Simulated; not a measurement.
# Cr3PdN: bonding charge in real space, part 2 of 2

For Cr3PdN at its listed geometry, this session asks how the density differs from that of free atoms, which states sit where, how the density follows a moved atom, how the functional moves the density and where a hole goes.

DFT PBE, scalar-relativistic, plane waves, PAW. Earlier steps stand in the parts before.

## 6. The same cell with r2SCAN

Contents of input.yaml:

```yaml
crystal:
  lattice:
    - [3.839933, 0.0, 0.0]
    - [0.0, 3.839933, 0.0]
    - [0.0, 0.0, 3.839933]
  atoms:
    - { symbol: Cr, position: [0.5, 0.0, 0.5] }
    - { symbol: Cr, position: [0.0, 0.5, 0.5] }
    - { symbol: Cr, position: [0.5, 0.5, 0.0] }
    - { symbol: Pd, position: [0.0, 0.0, 0.0] }
    - { symbol: "N", position: [0.5, 0.5, 0.5] }
basis:
  ecutwfc: 500
  fft_grid_basis: typed
kpoints:
  mp_grid: { grid: [8, 8, 8] }
hamiltonian:
  xc: r2scan
scf:
  occupations: { method: gaussian, width: 0.05 }
output:
  forces: true
  stress: true
  eigenvalues: true
  bader: true
  write_density: true
  volumetric_format: npy
```

Run with:

```bash
> dft run input.yaml --threads 2 --pin off --max-ram 4096MiB --backend cpu --events-out ev --progress --plain --runs-dir out
```

Output:

```text
Warning: RAYON_NUM_THREADS=2 ignored (pool sized by the plan → 2); use --threads N
Engine: dft, x86_64-unknown-linux-gnu
Pseudopotentials: kind: paw
Pseudopotential: Cr, paw, valence charge 14, recommended cutoff 500 eV (meta_gga), Cr.paw
Pseudopotential: Pd, paw, valence charge 18, recommended cutoff 500 eV (meta_gga), Pd.paw
Pseudopotential: N, paw, valence charge 5, recommended cutoff 500 eV (meta_gga), N.paw
Functional definition: r2SCAN
  parameter k0 = 0.174
  parameter k1 = 0.065
  parameter a1 = 4.9479
  exchange = r2scan_x(k0 = k0, k1 = k1, a1 = a1)
  correlation = r2scan_c
Crystal: 5 atoms, lattice volume = 56.620 Å³
Basis set: ecut = 500 eV, 1419 PW (Γ), exchange–correlation on 120×120×120 points (64 copies of the dense FFT grid, shifted against one another)
Bands: 39, of which v1, the nominal top of the filled ones, is band 33 counted from 1 (32 counted from 0)
Symmetry: 48 space group operations
Space group: Pm-3m (ITA 221), of the structure as read, at distance tolerance 3.8e-5 Å
k-points: 35 of 512
Non-local potential: Cr, projectors of the file, l = 0: 3, l = 1: 2, l = 2: 3, l = 3: 1
Non-local potential: Pd, projectors of the file, l = 0: 2, l = 1: 2, l = 2: 2, l = 3: 1
Non-local potential: N, projectors of the file, l = 0: 2, l = 1: 2, l = 2: 1
PAW form: soft (Blöchl's): semilocal exchange-correlation on the pseudo side does not see the compensation charge
PAW frozen core: Cr, regenerated for the run's functional (the file was generated under x = pbe(κ = 0.804, μ = 0.2195149727645171), c = pbe(β = 0.06672455060314922))
PAW frozen core: Pd, regenerated for the run's functional (the file was generated under x = pbe(κ = 0.804, μ = 0.2195149727645171), c = pbe(β = 0.06672455060314922))
PAW frozen core: N, regenerated for the run's functional (the file was generated under x = pbe(κ = 0.804, μ = 0.2195149727645171), c = pbe(β = 0.06672455060314922))
PAW one-centre angular grid: Cr, 590 points (default); XC on 160 Gauss nodes
PAW one-centre angular grid: Pd, 590 points (default); XC on 160 Gauss nodes
PAW one-centre angular grid: N, 302 points (default); XC on 160 Gauss nodes
Initial density: superposition of atomic densities (neutral atoms: chi_scale 0, normalization atom), corrected by the library's trained network
Initial wavefunctions: pseudopotential atomic-orbital guess
Functional: x = r2scan, c = r2scan; τ floored in thin density (d = 2e-4 eV/Å³)
SCF iter   1: F=—  HF=-17518.724946 eV  |F-HF|=—  |Δ(HF+E_count)|=         —  Δρ=2.39e-2  dr2=3.74e-1  dr2_τ=2.03e-1  ethr=1.77e-3  ⟨swp⟩=4.7  Hψ=4305  notcnv=0
preconditioner: auto → Kerker (q_TF=auto, 2.792 Å⁻¹)  [metal: Δε(μ)=0.006 eV  Ē_g=5.446 eV  σ=0.050 eV  W_gap=0.06  n_scr=18 (ndim 8)  ℏωp=28.3 eV  f_vac=0.000  D(μ)=6.59/eV (n_scr^D=80)]
SCF iter   2: F=—  HF=-17518.753167 eV  |F-HF|=—  |Δ(HF+E_count)|=   2.82e-2  Δρ=1.64e-2  dr2=1.21e-1  dr2_τ=1.70e-2  ethr=5.75e-4  ⟨swp⟩=2.7  Hψ=2537  notcnv=0  defer=51
preconditioner: auto → Resta (q_TF=auto, 2.792 Å⁻¹)  ε∞=30.3  [insulator: Δε(μ)=0.049 eV  Ē_g=5.235 eV  σ=0.050 eV  W_gap=0.51  n_scr=18 (ndim 8)  ℏωp=28.3 eV  f_vac=0.000  D(μ)=6.49/eV (n_scr^D=80)  ε∞_Penn≈30.3]
SCF iter   3: F=—  HF=-17518.742942 eV  |F-HF|=—  |Δ(HF+E_count)|=   1.02e-2  Δρ=6.14e-3  dr2=7.78e-3  dr2_τ=7.10e-4  ethr=1.87e-4  ⟨swp⟩=2.0  Hψ=1928  notcnv=0  defer=51
SCF iter   4: F=—  HF=-17518.746055 eV  |F-HF|=—  |Δ(HF+E_count)|=   3.11e-3  Δρ=1.43e-3  dr2=9.48e-4  dr2_τ=1.41e-4  ethr=1.20e-5  ⟨swp⟩=2.0  Hψ=2033  notcnv=0  defer=51
SCF iter   5: F=—  HF=-17518.746079 eV  |F-HF|=—  |Δ(HF+E_count)|=   2.39e-5  Δρ=5.30e-4  dr2=1.16e-4  dr2_τ=2.76e-5  ethr=1.46e-6  ⟨swp⟩=2.0  Hψ=1811  notcnv=0  defer=51
SCF iter   6: F=—  HF=-17518.746074 eV  |F-HF|=—  |Δ(HF+E_count)|=   4.08e-6  Δρ=1.94e-4  dr2=2.05e-5  dr2_τ=1.54e-6  ethr=1.78e-7  ⟨swp⟩=2.0  Hψ=1779  notcnv=0  defer=51
SCF iter   7: F=—  HF=-17518.746093 eV  |F-HF|=—  |Δ(HF+E_count)|=   1.84e-5  Δρ=1.24e-4  dr2=9.19e-6  dr2_τ=3.03e-7  ethr=3.16e-8  ⟨swp⟩=2.0  Hψ=1888  notcnv=0  defer=51
SCF iter   8: F=—  HF=-17518.746092 eV  |F-HF|=—  |Δ(HF+E_count)|=   5.44e-7  Δρ=3.54e-5  dr2=5.73e-7  dr2_τ=2.95e-8  ethr=1.41e-8  ⟨swp⟩=2.0  Hψ=1847  notcnv=0  defer=51
SCF iter   9: F=—  HF=-17518.746092 eV  |F-HF|=—  |Δ(HF+E_count)|=   1.16e-8  Δρ=1.52e-5  dr2=1.24e-7  dr2_τ=6.42e-9  ethr=1.54e-10  ⟨swp⟩=8.0  Hψ=5253  notcnv=0
SCF iter  10: F=-17518.746092 eV  HF=-17518.746092 eV  |F-HF|=4.37e-11  |Δ(HF+E_count)|=   8.11e-9  Δρ=2.21e-6  dr2=1.88e-9  dr2_τ=1.65e-10  ethr=1.54e-10  ⟨swp⟩=4.0  Hψ=4214  notcnv=0
SCF 1 converged in 10 iterations: F = -17518.746092 eV  dr2 = 1.88e-9
SCF converged after 10 iterations
Free energy (F): -17518.746092 eV
Harris-Foulkes:  -17518.746092 eV  (|F-HF|=4.37e-11)
Internal energy: -17518.736992 eV  (E = F + TS)
E sigma→0 (E₀):  -17518.741542 eV
Entropy (-TS):   -0.009101 eV (-1.820 meV/atom)
Fermi energy:    18.517076 eV
--- Per-component energies (eV) ---
  E_band       = -684.984061
  E_kinetic    = 1676.758948
  E_local      = -5674.464106  (includes V_loc(G=0)·N_el)
  E_nonlocal   = 496.435726
  E_hartree    = 2389.337580
  E_xc         = -633.203393
  E_vxc        = -919.033844  (∫ρ·V_xc dr)
  E_paw        = -7505.477616  (= ΣΔE_a)
  E_vpaw       = -1103.582067  (= ΣTr[D̂ρ^β])
  E_aug_tail   = 0.000821  (compensation charges beyond the density's cutoff)
  E_vtau       = 60.225005  (kinetic-family band-sum trace: ∫τ·v_τ [+ j·A + Jᵃ·Aᵃ] dr)
  E_ewald      = -8266.826320
  E_core_change = -1.298633  (= ΣΔE_core)
  E_smearing   = -0.009101  (= −TS)
  E_closure    = 0.000000  (closes the sum)
  Σ components = -17518.746092   (vs F -17518.746092, Δ=0.00e0)
--- Forces (eV/Å), atoms counted from 1 ---
  atom   1  Cr     0.00000000    -0.00000000     0.00000000
  atom   2  Cr     0.00000000    -0.00000000     0.00000000
  atom   3  Cr     0.00000000    -0.00000000    -0.00000000
  atom   4  Pd    -0.00000000     0.00000000    -0.00000000
  atom   5  N      0.00000000    -0.00000000     0.00000000
  max |Σ_I F_I| component: 2.41e-28 eV/Å
--- Stress (GPa, compression-positive) ---
       -7.059829       0.000000       0.000000
        0.000000      -7.059829       0.000000
        0.000000       0.000000      -7.059829
  P = ⅓ Tr σ = -7.0598 GPa (-70.598 kbar)
--- Band table (eV; the first three rows and the last of 35) ---
  k-point 0: bands = ["-68.8663", "-56.3593", "-56.2645", "-56.2645", "-33.7359", "-33.7359", "-33.7359", "-26.7481", "-26.7481", "-26.7481", "-26.2977", "-26.2977", "-26.2977", "-26.2705", "-26.2705", "-26.2705", "-0.0655", "11.6017", "13.1901", "13.1901", "13.6028", "13.6028", "13.6028", "13.8906", "13.8906", "13.8906", "16.6784", "16.6784", "16.6784", "18.2390", "18.2390", "19.1992", "19.1992", "19.8553", "19.8553", "19.8553", "20.0650", "20.1873", "20.1873"]
  k-point 1: bands = ["-68.8663", "-56.3561", "-56.2677", "-56.2645", "-33.7360", "-33.7356", "-33.7356", "-26.7430", "-26.7430", "-26.7402", "-26.3002", "-26.3002", "-26.2986", "-26.2825", "-26.2737", "-26.2737", "0.0222", "11.6865", "13.0864", "13.2713", "13.2713", "13.2791", "13.4444", "13.9548", "14.2536", "14.2536", "16.5873", "16.7447", "16.7447", "18.1512", "18.2792", "19.1570", "19.2024", "19.5691", "19.5691", "19.8492", "19.9633", "20.1244", "20.1244"]
  k-point 2: bands = ["-68.8662", "-56.3473", "-56.2766", "-56.2644", "-33.7365", "-33.7351", "-33.7351", "-26.7302", "-26.7302", "-26.7191", "-26.3134", "-26.3082", "-26.3082", "-26.3006", "-26.2798", "-26.2798", "0.2451", "11.5156", "12.8612", "12.9062", "12.9062", "13.5080", "13.6742", "14.1306", "14.7387", "14.7387", "16.3466", "16.8291", "16.8291", "17.7551", "18.3952", "18.8314", "19.0425", "19.0561", "19.0561", "19.6926", "19.8353", "19.9752", "19.9752"]
  k-point 34: bands = ["-68.8659", "-56.2956", "-56.2956", "-56.2956", "-33.7410", "-33.7410", "-33.7410", "-27.0660", "-26.4833", "-26.4833", "-26.4710", "-26.4710", "-26.4710", "-26.1837", "-26.1837", "-26.1837", "1.9758", "10.0081", "10.0081", "10.0081", "14.2110", "14.2110", "14.2110", "14.4652", "15.3737", "15.3737", "17.4852", "17.4852", "17.4852", "18.4185", "18.4185", "18.4185", "18.8877", "18.8877", "18.8877", "19.8360", "19.8360", "19.9870", "19.9870"]
--- Bader charges: 5 sites ---
  site symbol  charge [e]  shift [e]
     0     Cr      0.9157     0.0027
     1     Cr      0.9157     0.0027
     2     Cr      0.9157     0.0027
     3     Pd     -1.0352     0.0042
     4      N     -1.7118     0.0039
  estimated error of the sums over rays = 5.6e-4 e
```

Wall time 19 s (2 threads of Intel Xeon 6975P-C (Granite Rapids), shared host); peak memory 0.52 GiB.

Density with r2SCAN less that of the base run, valid outside the PAW spheres.

The difference in a lattice plane of the grid's cell (edges 3.84 and 3.84 Å, at 0.500 of the third edge), which holds Cr and N.

Ten even steps from '0' (-72.27 × 10⁻³ e/Å³) to '9' (37.35 × 10⁻³ e/Å³):
```
766666789865556898766666
666666678864446887666666
666666666664446666666666
666666666655555666666666
776666666666666666666667
988766666777777766666788
998766667788888776666789
777665677876567877656677
654455677753135777655445
764445677741014777654446
654455677753135777655445
777665677876567877656677
998766667788888776666789
988766666777777766666788
776666666666666666666667
666666666655555666666666
666666666664446666666666
666666678864446887666666
766666789865556898766666
776666789966766998766667
```
Columns run along the first of these edges and rows up along the second, over one cell in 24 and 20 even steps from the bottom left corner. Atoms in the plane (fractional): Cr at (0.00, 0.50), Cr at (0.50, 0.00), N at (0.50, 0.50).

**What differs between the two levels of theory?**

- r2SCAN has more density at the edge of the N core regions (up to 0.02 e/Å³) and less at the edge of the Cr core regions (by 0.01 e/Å³).
- Bader charges are Cr +0.86, Pd −0.95 and N −1.64 e with PBE and Cr +0.92, Pd −1.03 and N −1.71 e with r2SCAN.

## 7. Removing 0.5 electron a cell

A uniform background keeps the cell neutral, and the atoms stay fixed.

Contents of input.yaml:

```yaml
crystal:
  lattice:
    - [3.839933, 0.0, 0.0]
    - [0.0, 3.839933, 0.0]
    - [0.0, 0.0, 3.839933]
  atoms:
    - { symbol: Cr, position: [0.5, 0.0, 0.5] }
    - { symbol: Cr, position: [0.0, 0.5, 0.5] }
    - { symbol: Cr, position: [0.5, 0.5, 0.0] }
    - { symbol: Pd, position: [0.0, 0.0, 0.0] }
    - { symbol: "N", position: [0.5, 0.5, 0.5] }
total_charge: 0.5
basis:
  ecutwfc: 500
  fft_grid_basis: typed
kpoints:
  mp_grid: { grid: [8, 8, 8] }
hamiltonian:
  xc: pbe
scf:
  occupations: { method: gaussian, width: 0.05 }
output:
  forces: true
  stress: true
  eigenvalues: true
  bader: true
  write_density: true
  volumetric_format: npy
```

Run with:

```bash
> dft run input.yaml --threads 2 --pin off --max-ram 4096MiB --backend cpu --events-out ev --progress --plain --runs-dir out
```

Output:

```text
Warning: RAYON_NUM_THREADS=2 ignored (pool sized by the plan → 2); use --threads N
Engine: dft, x86_64-unknown-linux-gnu
Pseudopotentials: kind: paw
Pseudopotential: Cr, paw, valence charge 14, recommended cutoff 420 eV (normal), Cr.paw
Pseudopotential: Pd, paw, valence charge 18, recommended cutoff 420 eV (normal), Pd.paw
Pseudopotential: N, paw, valence charge 5, recommended cutoff 420 eV (normal), N.paw
Functional definition: PBE
  parameter kappa = 0.804
  parameter beta = 0.06672455060314922
  exchange = pbe_x(kappa = kappa, mu = beta*pi^2/3)
  correlation = pbe_c(beta = beta)
Crystal: 5 atoms, lattice volume = 56.620 Å³
Basis set: ecut = 500 eV, 1419 PW (Γ), exchange–correlation on 60×60×60 points (8 copies of the dense FFT grid, shifted against one another)
Bands: 39, of which v1, the nominal top of the filled ones, is band 32 counted from 1 (31 counted from 0)
Symmetry: 48 space group operations
Space group: Pm-3m (ITA 221), of the structure as read, at distance tolerance 3.8e-5 Å
k-points: 35 of 512
Non-local potential: Cr, projectors of the file, l = 0: 3, l = 1: 2, l = 2: 3, l = 3: 1
Non-local potential: Pd, projectors of the file, l = 0: 2, l = 1: 2, l = 2: 2, l = 3: 1
Non-local potential: N, projectors of the file, l = 0: 2, l = 1: 2, l = 2: 1
PAW form: soft (Blöchl's): semilocal exchange-correlation on the pseudo side does not see the compensation charge
PAW one-centre angular grid: Cr, 590 points (default); XC on 64 Gauss nodes
PAW one-centre angular grid: Pd, 590 points (default); XC on 64 Gauss nodes
PAW one-centre angular grid: N, 110 points (default); XC on 64 Gauss nodes
Initial density: superposition of atomic densities (neutral atoms scaled as one to the charged cell's electrons: chi_scale 0, normalization atom), corrected by the library's trained network
Initial wavefunctions: pseudopotential atomic-orbital guess
Functional: x = pbe(κ = 0.804, μ = 0.2195149727645171), c = pbe(β = 0.06672455060314922)
SCF iter   1: F=—  HF=-17500.496116 eV  |F-HF|=—  |Δ(HF+E_count)|=         —  Δρ=4.50e-2  dr2=9.13e-1  ethr=1.77e-3  ⟨swp⟩=4.7  Hψ=4219  notcnv=0
preconditioner: auto → Kerker (q_TF=auto, 2.788 Å⁻¹)  [metal: Δε(μ)=0.028 eV  Ē_g=4.796 eV  σ=0.050 eV  W_gap=0.30  n_scr=18 (ndim 8)  ℏωp=28.1 eV  f_vac=0.000  D(μ)=6.52/eV (n_scr^D=80)]
SCF iter   2: F=—  HF=-17500.265891 eV  |F-HF|=—  |Δ(HF+E_count)|=   2.30e-1  Δρ=8.57e-3  dr2=4.02e-2  ethr=1.42e-3  ⟨swp⟩=2.0  Hψ=2184  notcnv=0  defer=51
SCF iter   3: F=—  HF=-17500.262194 eV  |F-HF|=—  |Δ(HF+E_count)|=   3.70e-3  Δρ=2.72e-3  dr2=3.43e-3  ethr=6.24e-5  ⟨swp⟩=2.0  Hψ=1966  notcnv=0  defer=51
SCF iter   4: F=—  HF=-17500.266598 eV  |F-HF|=—  |Δ(HF+E_count)|=   4.40e-3  Δρ=1.44e-3  dr2=9.07e-4  ethr=5.31e-6  ⟨swp⟩=2.0  Hψ=2593  notcnv=0  defer=51
SCF iter   5: F=—  HF=-17500.266801 eV  |F-HF|=—  |Δ(HF+E_count)|=   2.04e-4  Δρ=4.10e-4  dr2=7.36e-5  ethr=1.41e-6  ⟨swp⟩=2.0  Hψ=1785  notcnv=0  defer=51
SCF iter   6: F=—  HF=-17500.266705 eV  |F-HF|=—  |Δ(HF+E_count)|=   9.65e-5  Δρ=7.30e-5  dr2=3.22e-6  ethr=1.14e-7  ⟨swp⟩=2.0  Hψ=2302  notcnv=0  defer=51
SCF iter   7: F=—  HF=-17500.266705 eV  |F-HF|=—  |Δ(HF+E_count)|=   3.14e-8  Δρ=2.64e-5  dr2=2.32e-7  ethr=4.99e-9  ⟨swp⟩=2.1  Hψ=1727  notcnv=0  defer=51
SCF iter   8: F=-17500.266705 eV  HF=-17500.266705 eV  |F-HF|=1.31e-9  |Δ(HF+E_count)|=   7.30e-8  Δρ=5.14e-6  dr2=1.20e-8  ethr=1.55e-10  ⟨swp⟩=7.9  Hψ=4739  notcnv=0
SCF 1 converged in 8 iterations: F = -17500.266705 eV  dr2 = 1.20e-8
SCF converged after 8 iterations
Free energy (F): -17500.266705 eV
Harris-Foulkes:  -17500.266705 eV  (|F-HF|=1.31e-9)
Internal energy: -17500.258299 eV  (E = F + TS)
E sigma→0 (E₀):  -17500.262502 eV
Entropy (-TS):   -0.008406 eV (-1.681 meV/atom)
Fermi energy:    18.420619 eV
--- Per-component energies (eV) ---
  E_band       = -625.493389
  E_kinetic    = 1662.814574
  E_local      = -5669.591553  (includes V_loc(G=0)·N_el)
  E_nonlocal   = 490.978076
  E_hartree    = 2382.468693
  E_xc         = -643.795801
  E_vxc        = -817.466880  (∫ρ·V_xc dr)
  E_paw        = -7456.306789  (= ΣΔE_a)
  E_vpaw       = -1057.162885  (= ΣTr[D̂ρ^β])
  E_aug_tail   = 0.000822  (compensation charges beyond the density's cutoff)
  E_ewald      = -8266.826320
  E_smearing   = -0.008406  (= −TS)
  E_closure    = -0.000000  (closes the sum)
  E_deformation_potential = 12.818960  (in the stress; not in F)
  Σ components = -17500.266705   (vs F -17500.266705, Δ=0.00e0)
--- Forces (eV/Å), atoms counted from 1 ---
  atom   1  Cr     0.00000000    -0.00000000    -0.00000000
  atom   2  Cr     0.00000000    -0.00000000    -0.00000000
  atom   3  Cr     0.00000000    -0.00000000    -0.00000000
  atom   4  Pd    -0.00000000     0.00000000    -0.00000000
  atom   5  N      0.00000000     0.00000000     0.00000000
  max |Σ_I F_I| component: 8.76e-29 eV/Å
--- Stress (GPa, compression-positive) ---
        2.573553       0.000000       0.000000
        0.000000       2.573553       0.000000
        0.000000       0.000000       2.573553
  P = ⅓ Tr σ = 2.5736 GPa (25.736 kbar)
--- Band table (eV; the first three rows and the last of 35) ---
  k-point 0: bands = ["-66.4587", "-53.5683", "-53.4760", "-53.4760", "-32.1553", "-32.1553", "-32.1553", "-25.1515", "-25.1515", "-25.1515", "-24.7254", "-24.7254", "-24.7254", "-24.6981", "-24.6981", "-24.6981", "1.1504", "12.1256", "13.5727", "13.5727", "14.0040", "14.0040", "14.0040", "14.1293", "14.1293", "14.1293", "16.7346", "16.7346", "16.7346", "18.2771", "18.2771", "19.0618", "19.0618", "19.6611", "19.6611", "19.6611", "20.0243", "20.0892", "20.0892"]
  k-point 1: bands = ["-66.4587", "-53.5652", "-53.4791", "-53.4760", "-32.1554", "-32.1551", "-32.1551", "-25.1466", "-25.1466", "-25.1436", "-24.7277", "-24.7277", "-24.7262", "-24.7095", "-24.7013", "-24.7013", "1.2364", "12.2106", "13.4907", "13.6432", "13.6432", "13.6577", "13.8043", "14.1908", "14.5159", "14.5159", "16.6479", "16.8063", "16.8063", "18.2134", "18.3180", "19.0188", "19.0889", "19.3995", "19.3995", "19.6559", "19.9280", "20.0311", "20.0311"]
  k-point 2: bands = ["-66.4587", "-53.5566", "-53.4877", "-53.4759", "-32.1557", "-32.1546", "-32.1546", "-25.1341", "-25.1341", "-25.1227", "-24.7391", "-24.7354", "-24.7354", "-24.7280", "-24.7073", "-24.7073", "1.4554", "12.0267", "13.2542", "13.2954", "13.2954", "13.8768", "14.0222", "14.3595", "14.9719", "14.9719", "16.4183", "16.9040", "16.9040", "17.8585", "18.4366", "18.8055", "18.9027", "18.9170", "18.9170", "19.6445", "19.6692", "19.8933", "19.8933"]
  k-point 34: bands = ["-66.4584", "-53.5063", "-53.5063", "-53.5063", "-32.1596", "-32.1596", "-32.1596", "-25.4503", "-24.8974", "-24.8974", "-24.8899", "-24.8899", "-24.8899", "-24.6170", "-24.6170", "-24.6170", "3.1754", "10.4737", "10.4737", "10.4737", "14.4582", "14.4582", "14.4582", "14.6334", "15.5712", "15.5712", "17.5356", "17.5356", "17.5356", "18.7146", "18.7146", "18.7146", "18.8362", "18.8362", "18.8362", "19.6215", "19.6215", "19.9195", "19.9195"]
--- Bader charges: 5 sites ---
  site symbol  charge [e]  shift [e]
     0     Cr      0.9725     0.0027
     1     Cr      0.9725     0.0027
     2     Cr      0.9725     0.0027
     3     Pd     -0.8154     0.0044
     4      N     -1.6020     0.0038
  estimated error of the sums over rays = 5.3e-4 e
```

Run time: 21 s. Hardware: 2 threads of Intel Xeon 6975P-C (Granite Rapids), shared host; peak memory 0.42 GiB.

Change of density for each electron removed.

Density after less before, for each carrier, in a lattice plane of the grid's cell (edges 3.84 and 3.84 Å, at 0.500 of the third edge), which holds Cr and N.

Values in 10⁻³ per Å³, 12 rows by 12 columns:
```
 -11.60  -12.24  -14.20  -19.40  -36.32  -52.41  -54.94  -52.41  -36.32  -19.40  -14.20  -12.24
 -13.64  -14.20  -15.25  -17.17  -22.05  -19.84   -4.40  -19.84  -22.05  -17.17  -15.25  -14.20
 -19.13  -19.40  -17.17  -14.24  -12.54  -10.84   -8.58  -10.84  -12.54  -14.24  -17.17  -19.40
 -34.61  -36.32  -22.05  -12.54  -11.67  -15.89  -19.77  -15.89  -11.67  -12.54  -22.05  -36.32
 -68.50  -52.41  -19.84  -10.84  -15.89  -30.08  -36.57  -30.08  -15.89  -10.84  -19.84  -52.41
-112.98  -54.94   -4.40   -8.58  -19.77  -36.57  -32.68  -36.57  -19.77   -8.58   -4.40  -54.94
 -68.50  -52.41  -19.84  -10.84  -15.89  -30.08  -36.57  -30.08  -15.89  -10.84  -19.84  -52.41
 -34.61  -36.32  -22.05  -12.54  -11.67  -15.89  -19.77  -15.89  -11.67  -12.54  -22.05  -36.32
 -19.13  -19.40  -17.17  -14.24  -12.54  -10.84   -8.58  -10.84  -12.54  -14.24  -17.17  -19.40
 -13.64  -14.20  -15.25  -17.17  -22.05  -19.84   -4.40  -19.84  -22.05  -17.17  -15.25  -14.20
 -11.60  -12.24  -14.20  -19.40  -36.32  -52.41  -54.94  -52.41  -36.32  -19.40  -14.20  -12.24
 -10.93  -11.60  -13.64  -19.13  -34.61  -68.50 -112.98  -68.50  -34.61  -19.13  -13.64  -11.60
```
Columns run along the first of these edges and rows up along the second, over one cell in 12 and 12 even steps from the bottom left corner. Atoms in the plane (fractional): Cr at (0.00, 0.50), Cr at (0.50, 0.00), N at (0.50, 0.50).

**On which atoms does the carrier sit?**

In space (atomic cells sized by Bader volumes, not orbital character) the change of density that the hole brings, screening included, divides as Cr about 60 %, Pd about 30 % and N about 10 %; this need not match the band edge's orbital character.
There is almost no counter-flow of charge.

## 8. Outcome

What follows sums up all 2 parts.

```
                          quantity                                          value
                   gap on the mesh                                   none (metal)
                          pressure                                       -1.7 GPa
                     Bader charges                  Cr +0.86, Pd -0.95, N -1.64 e
     the states at the Fermi level                                   Cr 3d (85 %)
stiffness against the shift of Pd4                                      7.5 eV/Å²
                       with r2SCAN  gap none (metal), -7.1 GPa, 19 s against 18 s
```

**Reading.** Cr–N (1.92 Å): Δρ is +0.02 e/Å³ at the midpoint, with little build-up between the atoms. Cr–Pd (2.72 Å): Δρ is +0.05 e/Å³ at the midpoint. r2SCAN has more density at the edge of the N core regions (up to 0.02 e/Å³) and less at the edge of the Cr core regions (by 0.01 e/Å³). In space (atomic cells sized by Bader volumes, not orbital character) the change of density that the hole brings, screening included, divides as Cr about 60 %, Pd about 30 % and N about 10 %; this need not match the band edge's orbital character. The final runs have no spin polarisation, so no magnetic state was tried and one may lie lower.
